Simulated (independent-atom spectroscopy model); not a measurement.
**ZnCdGa4S8: what X-rays and electrons would show**

What would one expect for ZnCdGa4S8? Wanted: its fluorescence spectrum and its thin-foil X-ray spectrum.

The numbers are computed with independent-atom spectroscopy model (version 2): independent atoms, textbook formulas over atomic cross sections; no chemical shifts or fine structure; level and line energies, yields and scattering factors come from tables.

### Step 1. Composition and density

- formula: ZnCdGa4S8
- density: 3.746 g/cm³ (from a DFT-relaxed cell)
- molar mass: 713.17 g/mol
- atoms per volume: 44.3 per nm³

| element | atoms (%) | mass (%) |
| --- | --- | --- |
| Zn | 7.1 | 9.2 |
| Cd | 7.1 | 15.8 |
| Ga | 28.6 | 39.1 |
| S | 57.1 | 36.0 |

### Step 2. X-ray fluorescence of a thick sample

Model: primary fluorescence of a thick sample under monochromatic X-rays (Sherman equation, cascade cross sections of xraylib); no secondary enhancement or detector response; lines over 1 keV and 0.3 percent, close pairs merged; depth is the 1/e depth of the way in and out.

Settings:

```json
{
  "elements": ["Zn", "Cd", "Ga", "S"],
  "counts": [1, 1, 4, 8],
  "density": 3.746,
  "photon_energy": 12.0,
  "incidence_angle": 45,
  "take_off_angle": 45
}
```

Units: density in g/cm³, photon_energy in keV, incidence_angle in degrees, take_off_angle in degrees.

### Step 3. Thin-foil X-ray spectrum

Model: thin-foil X-ray emission: photons = atoms x relativistic binary-encounter-Bethe cross section (averaged denominator) with Coster-Kronig feeding x tabulated yield and branching; no absorption or detector response; main K, L (from Ca) and M (from Gd) lines over 0.5 percent, close pairs merged.

Settings:

```json
{
  "elements": ["Zn", "Cd", "Ga", "S"],
  "counts": [1, 1, 4, 8],
  "density": 3.746,
  "beam_energy": 120.0,
  "range_end": 40
}
```

Units: density in g/cm³, beam_energy in keV, range_end in keV.

Q: Predict the outcome of this session. Wanted: strongest fluorescence line; depth of that line; strongest thin-foil line.

**Answer**, as computed:

```
                   quantity                value
strongest fluorescence line  Ga Kα1+2, 9.243 keV
         depth of that line              11.6 μm
   strongest thin-foil line   S Kα1+2, 2.307 keV
```

In words: The strongest feature of the fluorescence is Ga Kα1+2 at 9.243 keV. With 29 % of the atoms, Ga carries 83 % of the listed signal. Cd shows nothing within the model's range and threshold. In the thin-foil spectrum the strongest is S Kα1+2 at 2.307 keV; Ga gives 44 % of the summed signal with 29 % of the atoms. Zn Lα1+2 and Ga Lα1+2 lie only 86 eV apart and may overlap, as may others. Independent atoms give no chemical shifts, near-edge structure or detector effects.
